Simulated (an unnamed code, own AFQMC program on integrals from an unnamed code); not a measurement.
# GaBGeH (doublet): AFQMC on the coupled-cluster ladder at distance Ga3–H4 = 1.555 Å, cc-pVDZ, part 2 of 2

unnamed code, Gaussian basis, and an in-house AFQMC program on its integrals; all values are calculated; cc-pVDZ, frozen cores. The steps go on from the part before.

**13. CCSD(T) on UHF**

Input file in.yaml:

```yaml
crystal:
  periodic: [false, false, false]
  atoms:
    - {symbol: B, position_ang: [0.000000, -1.370482, 0.096984]}
    - {symbol: Ge, position_ang: [0.000000, 0.130907, 1.251342]}
    - {symbol: Ga, position_ang: [0.000000, 0.065420, -1.279968]}
    - {symbol: H, position_ang: [0.000000, 0.739999, -2.681488]}
basis:
  gaussian: {orbitals: cc-pVDZ}
magnetization: {spin_polarized: true, initial_magnetization: 1}
correlation: {method: ccsd_t, electrons: outside_noble_gas, hamiltonian_folder: ham}
```

On the command line:

```console
> dft run in.yaml --threads 1 --pin off --events-out ev --progress --plain --max-ram 1382MiB
```

Output, shortened:

```text
Functional definition: HF
  name "HF"
  cite "Fock, Z. Phys. 61, 126 (1930) doi:10.1007/BF01340294"
  parent pbe
[...]
828 factors; integrals over basis functions are off by at most 6.5e-4 eV
[...]
mean field -109490.47242261 eV, -4023.7006462232 hartree, gradient 2.7e-6 eV, S^2 1.044603; 18 other end points of the search recorded, 0 dependent functions left out
determinant -109490.47242261 eV, -4023.7006462232 hartree, with singles and doubles -109496.93464223 eV, -4023.9381284139 hartree
determinant -109490.15046212 eV, -4023.6888143933 hartree, with singles and doubles -109496.23089528 eV, -4023.9122661907 hartree
determinant -109490.09525793 eV, -4023.6867856769 hartree, with singles and doubles -109496.22528794 eV, -4023.9120601248 hartree
determinant -109489.15756997 eV, -4023.6523262798 hartree, with singles and doubles -109494.82727436 eV, -4023.8606840731 hartree
[...]
determinant -109488.58444888 eV, -4023.6312644683 hartree, with singles and doubles -109494.52358152 eV, -4023.8495235672 hartree
determinant -109487.53136686 eV, -4023.5925644179 hartree, with singles and doubles -109493.43909140 eV, -4023.8096692903 hartree
determinant -109487.42144154 eV, -4023.5885247367 hartree, with singles and doubles -109493.03404249 eV, -4023.7947840175 hartree
29 core orbitals not correlated: weight in the atoms' cores, before any rotation towards them, 0.997 or more for the frozen orbitals, at most 0.003 for the correlated occupied ones
reference -109490.47242261 eV, -4023.7006462232 hartree; 6, 5 occupied and 38, 39 virtual orbitals, 828 factors
second order -5.53482684 eV of doubles, -0.00000000 eV of singles
cycle   1  -6.46360532 eV  change   -1.4e-3 eV  update   4.8e-3
[...]
cycle  12  -6.47317054 eV  change    4.9e-6 eV  update   2.0e-6
perturbative correction -0.44119210 eV, -0.0162135107 hartree
Total energy: -109497.38678525 eV, -4023.9547443635 hartree
```

Run time: 19 s. Hardware: 1 thread of AMD EPYC 9R45 (Zen 5), shared host.

From the report: ⟨S²⟩ of the determinant 1.045 (pure doublet: 0.75); correlation -6.9144 eV; T1 0.062; largest double amplitude 0.08.

This run also writes the integrals to the folder ham.

**14. CCSDT(Q) on UHF**

Edit in.yaml of step 13 so:

```diff
@@ -10,2 +10,2 @@
 magnetization: {spin_polarized: true, initial_magnetization: 1}
-correlation: {method: ccsd_t, electrons: outside_noble_gas, hamiltonian_folder: ham}
+correlation: {method: ccsdt_q, electrons: outside_noble_gas}
```

The command is unchanged.

Output, shortened:

```text
Functional definition: HF
  name "HF"
  cite "Fock, Z. Phys. 61, 126 (1930) doi:10.1007/BF01340294"
  parent pbe
[...]
1450 factors; integrals over basis functions are off by at most 1.4e-7 eV
[...]
mean field -109490.47259113 eV, -4023.7006524162 hartree, gradient 6.7e-6 eV, S^2 1.044612; 19 other end points of the search recorded, 0 dependent functions left out
determinant -109490.47259113 eV, -4023.7006524162 hartree, with singles and doubles -109496.93482151 eV, -4023.9381350024 hartree
determinant -109490.15063029 eV, -4023.6888205735 hartree, with singles and doubles -109496.23107537 eV, -4023.9122728086 hartree
determinant -109490.09542640 eV, -4023.6867918678 hartree, with singles and doubles -109496.22546856 eV, -4023.9120667621 hartree
determinant -109489.15774059 eV, -4023.6523325499 hartree, with singles and doubles -109494.82745870 eV, -4023.8606908475 hartree
[...]
determinant -109488.13681383 eV, -4023.6148141835 hartree, with singles and doubles -109493.91719089 eV, -4023.8272391225 hartree
determinant -109487.53153184 eV, -4023.5925704809 hartree, with singles and doubles -109493.43927314 eV, -4023.8096759690 hartree
determinant -109487.42161898 eV, -4023.5885312576 hartree, with singles and doubles -109493.03422801 eV, -4023.7947908353 hartree
29 core orbitals not correlated: weight in the atoms' cores, before any rotation towards them, 0.997 or more for the frozen orbitals, at most 0.003 for the correlated occupied ones
reference -109490.47259113 eV, -4023.7006524162 hartree; 6, 5 occupied and 38, 39 virtual orbitals, 1450 factors
second order -5.53484432 eV of doubles, -0.00000000 eV of singles
cycle   1  -5.93018690 eV  change   -4.0e-1 eV  update   1.3e-1
[...]
cycle  24  -6.97682899 eV  change   -2.0e-7 eV  update   4.5e-7
perturbative correction -0.05059935 eV, -0.0018594920 hartree
Total energy: -109497.50001947 eV, -4023.9589056444 hartree
```

Run time: 50 s. Hardware: 1 thread of AMD EPYC 9R45 (Zen 5), shared host; peak memory 0.54 GiB.

From the report: ⟨S²⟩ of the determinant 1.045 (pure doublet: 0.75); correlation -7.0274 eV; T1 0.071; largest double amplitude 0.11.

**15. Phaseless AFQMC, CISD trial on UHF**

It reads the integrals that the CCSD(T) run on this determinant wrote.

On the command line:

```console
> afqmc ham --method phaseless --trial cisd --walkers 60 --populations 1 --least-time 40 --time-step 0.005 --steps-per-block 50 --equilibration-blocks 28 --max-blocks 300 --target-error 0.0004 --factor-cut 1e-05 --start spin_pure --seed 5009 --release-times 0.24,0.51,0.99,1.62,2.4 --release-step 0.03 --release-every 4 --taylor-order 6
```

Output:

```text
orbitals 44  electrons 6 5  factors 381 of 828
reference energy -4023.70064622 Eh
CCSD correlation -0.23788452 Eh in 16 cycles, weight of the determinant in the CISD state 0.7622
energy of the start -4023.921498 Eh
 block  time / (1/Eh)  mean weight  energy / Eh
     1     0.250  0.9994  -4023.924468
     2     0.500  1.0014  -4023.928883
     3     0.750  1.0011  -4023.934366
     4     1.000  1.0016  -4023.936029
     5     1.250  1.0006  -4023.935982
     6     1.500  1.0008  -4023.941029
     7     1.750  1.0005  -4023.941666
     8     2.000  0.9991  -4023.943445
     9     2.250  0.9999  -4023.943323
    10     2.500  0.9986  -4023.950756
    17     4.250  0.9993  -4023.962586
    25     6.250  0.9991  -4023.967730
    33     8.250  1.0010  -4023.951776
    41    10.250  0.9995  -4023.954876
    49    12.250  1.0004  -4023.949885
    57    14.250  1.0001  -4023.950600
    65    16.250  0.9989  -4023.948402
    73    18.250  0.9979  -4023.957383
    81    20.250  0.9991  -4023.963200
    89    22.250  1.0005  -4023.953622
    97    24.250  0.9998  -4023.949833
   105    26.250  1.0031  -4023.957288
   113    28.250  0.9991  -4023.956420
   121    30.250  1.0007  -4023.960673
   129    32.250  1.0000  -4023.942764
   137    34.250  1.0006  -4023.956958
   145    36.250  0.9983  -4023.966568
   153    38.250  0.9992  -4023.959891
   161    40.250  1.0003  -4023.951710
   169    42.250  0.9988  -4023.954645
   177    44.250  1.0009  -4023.961124
   185    46.250  0.9994  -4023.957444
   193    48.250  1.0007  -4023.966190
   201    50.250  1.0005  -4023.949672
   209    52.250  1.0020  -4023.949259
   217    54.250  1.0001  -4023.951043
   225    56.250  0.9990  -4023.954897
   233    58.250  0.9985  -4023.959590
   241    60.250  1.0002  -4023.952424
   249    62.250  1.0027  -4023.963217
   257    64.250  0.9989  -4023.965253
   265    66.250  1.0010  -4023.963106
   273    68.250  0.9996  -4023.954763
   281    70.250  0.9985  -4023.951823
   289    72.250  1.0013  -4023.954191
   297    74.250  0.9999  -4023.964549
   305    76.250  0.9995  -4023.949602
   313    78.250  0.9991  -4023.960057
   321    80.250  1.0003  -4023.941086
blocks merged  error / Eh  count
     1  0.000483  300
     2  0.000640  150
     4  0.000761  75
     8  0.000918  37
    16  0.001050  18
    32  0.001033  9
released: time / (1/Eh)  energy / Eh  error  mean overlap
  0.24  -4023.957880  0.000985  0.9938
  0.51  -4023.957895  0.000847  0.9980
  0.99  -4023.959030  0.000868  0.9861
  1.62  -4023.959621  0.001222  0.9854
  2.40  -4023.957291  0.001941  1.0091
energy -4023.956963 +/- 0.001050 Eh
```

Hardware: 1 thread of AMD EPYC 9R45 (Zen 5), shared host.

Energy -109497.4471 ± 0.0286 eV. Caveats: constraint bias not in the error; error above the target.

**16. Phaseless AFQMC, single-determinant trial on UHF**

It reads the integrals that the CCSD(T) run on this determinant wrote.

On the command line:

```console
> afqmc ham --method phaseless --trial hf --walkers 120 --populations 1 --least-time 40 --time-step 0.005 --steps-per-block 20 --equilibration-blocks 112 --max-blocks 600 --target-error 0.0012000000000000001 --factor-cut 1e-05 --start spin_pure --seed 5604 --taylor-order 6
```

Output:

```text
orbitals 44  electrons 6 5  factors 381 of 828
reference energy -4023.70064622 Eh
CCSD correlation -0.23788452 Eh in 16 cycles, weight of the determinant in the CISD state 0.7622
energy of the start -4023.705936 Eh
 block  time / (1/Eh)  mean weight  energy / Eh
     1     0.100  1.0000  -4023.740171
     2     0.200  1.0006  -4023.766235
     3     0.300  1.0021  -4023.789804
     4     0.400  1.0004  -4023.804619
     5     0.500  1.0011  -4023.820546
     6     0.600  1.0014  -4023.831299
     7     0.700  1.0003  -4023.834538
     8     0.800  1.0007  -4023.842876
     9     0.900  1.0024  -4023.851849
    10     1.000  1.0002  -4023.853266
    18     1.800  1.0002  -4023.914458
    35     3.500  1.0004  -4023.924731
    52     5.200  0.9993  -4023.921569
    69     6.900  1.0010  -4023.935374
    86     8.600  1.0017  -4023.939914
   103    10.300  0.9991  -4023.935445
   120    12.000  1.0011  -4023.973620
   137    13.700  1.0008  -4023.946734
   154    15.400  0.9998  -4023.954541
   171    17.100  0.9992  -4023.955098
   188    18.800  1.0008  -4023.939287
   205    20.500  1.0002  -4023.947238
   222    22.200  0.9993  -4023.929674
   239    23.900  1.0013  -4024.002506
   256    25.600  1.0005  -4023.969902
   273    27.300  1.0015  -4023.939696
   290    29.000  0.9992  -4023.950721
   307    30.700  0.9962  -4023.937071
   324    32.400  0.9987  -4023.919533
   341    34.100  1.0009  -4023.941274
   358    35.800  1.0010  -4023.993787
   375    37.500  1.0010  -4023.937709
   392    39.200  1.0009  -4023.955075
   409    40.900  0.9995  -4023.937282
   426    42.600  1.0004  -4023.939055
   443    44.300  0.9996  -4023.968352
   460    46.000  1.0002  -4023.975390
   477    47.700  1.0001  -4023.967394
   494    49.400  0.9981  -4023.969025
   511    51.100  0.9994  -4023.978139
   528    52.800  0.9997  -4023.946749
   545    54.500  1.0009  -4023.938762
   562    56.200  1.0005  -4023.948410
   579    57.900  1.0017  -4023.952841
   596    59.600  1.0010  -4023.917467
   613    61.300  0.9986  -4023.936908
   630    63.000  1.0003  -4023.951382
   647    64.700  0.9960  -4023.986901
   664    66.400  1.0001  -4023.954250
   681    68.100  0.9994  -4023.938600
   698    69.800  1.0009  -4023.933180
blocks merged  error / Eh  count
     1  0.000752  600
     2  0.001013  300
     4  0.001362  150
     8  0.001791  75
    16  0.002131  37
    32  0.002821  18
    64  0.003044  9
energy -4023.952788 +/- 0.002821 Eh
```

Hardware: 1 thread of AMD EPYC 9R45 (Zen 5), shared host.

Energy -109497.3336 ± 0.0768 eV. The run doesn't count as converged. Caveats: constraint bias not in the error; error not settled; error above the target.

**17. Free-projection AFQMC, CISD trial on UHF**

It reads the integrals that the CCSD(T) run on this determinant wrote.

On the command line:

```console
> afqmc ham --method free --trial cisd --walkers 60 --time-step 0.03 --max-blocks 80 --target-error 0.0004 --factor-cut 1e-05 --seed 830 --times 0,0.21,0.42,0.81,1.2,1.8,2.4,3 --taylor-order 8
```

Output:

```text
orbitals 44  electrons 6 5  factors 381 of 828
reference energy -4023.70064622 Eh
CCSD correlation -0.23788452 Eh in 16 cycles, weight of the determinant in the CISD state 0.7622
repeat  energy at the last time / Eh  error
    10  -4023.956483  0.003505
    20  -4023.956377  0.002067
    30  -4023.957274  0.001593
    40  -4023.956845  0.001324
    50  -4023.957069  0.001211
    60  -4023.957900  0.001081
    70  -4023.958180  0.001000
    80  -4023.958477  0.000935
time / (1/Eh)  energy / Eh  error  mean overlap
  0.00  -4023.938564  0.000314  1.3122
  0.21  -4023.944092  0.000420  1.3089
  0.42  -4023.947644  0.000444  1.3063
  0.81  -4023.951273  0.000506  1.3111
  1.20  -4023.953696  0.000508  1.3167
  1.80  -4023.956002  0.000721  1.3294
  2.40  -4023.957254  0.000829  1.3268
  3.00  -4023.958477  0.000935  1.3232
energy -4023.958477 +/- 0.000935 Eh
```

Energy -109497.4884 ± 0.0254 eV. The run doesn't count as converged. Caveats: remainder of the start not in the error; start not forgotten; start is not spin pure; error above the target.

**18. AFQMC on the ladder**

On the ROHF determinant, counted from CCSDT(Q) (a yardstick, not exact):

```csv
level,energy (eV),from CCSDT(Q) (kcal/mol),statistical error (kcal/mol)
HF,-109490.2045,+168.12,
MP2,-109496.3110,+27.30,
CCSD,-109496.9475,+12.62,
CCSD(T),-109497.4144,+1.85,
CCSDT(Q),-109497.4947,0.00,
"Phaseless AFQMC, CISD trial, step 0.005, 60 walkers",-109497.4085,+1.99,0.58
"Phaseless AFQMC, single-determinant trial, step 0.005, 120 walkers",-109497.3578,+3.16,1.78
```

On the UHF determinant, counted from CCSDT(Q) (a yardstick, not exact):

```csv
level,energy (eV),from CCSDT(Q) (kcal/mol),statistical error (kcal/mol)
HF,-109490.4724,+162.06,
MP2,-109496.0072,+34.42,
CCSD,-109496.9456,+12.79,
CCSD(T),-109497.3868,+2.61,
CCSDT(Q),-109497.5000,0.00,
"Phaseless AFQMC, CISD trial, step 0.005, 60 walkers",-109497.4471,+1.22,0.66
```

The functionals' totals stand on their own zeros and serve differences with other points: PBE -109566.558 eV; r2SCAN -109582.940 eV; PBE0 -109569.022 eV; B3LYP -109586.605 eV; wB97M-V -109577.564 eV; B2PLYP -109560.416 eV.

**19. Outcome**

The summary covers parts 1 to 2.

```
                                                       quantity                  value
                                  CCSD(T) on ROHF from CCSDT(Q)         +1.85 kcal/mol
              Phaseless AFQMC, CISD trial on ROHF from CCSDT(Q)  +1.99 ± 0.58 kcal/mol
Phaseless AFQMC, single-determinant trial on ROHF from CCSDT(Q)  +3.16 ± 1.78 kcal/mol
                                   CCSD(T) on UHF from CCSDT(Q)         +2.61 kcal/mol
               Phaseless AFQMC, CISD trial on UHF from CCSDT(Q)  +1.22 ± 0.66 kcal/mol
```

On ROHF the phaseless walk with the CISD trial lies +1.99 kcal/mol from CCSDT(Q), 3 times its error bar. On UHF the phaseless walk with the CISD trial lies +1.22 kcal/mol from CCSDT(Q), within three error bars. Error bars are statistical and leave out the constraint, the time step and what remains of the start.
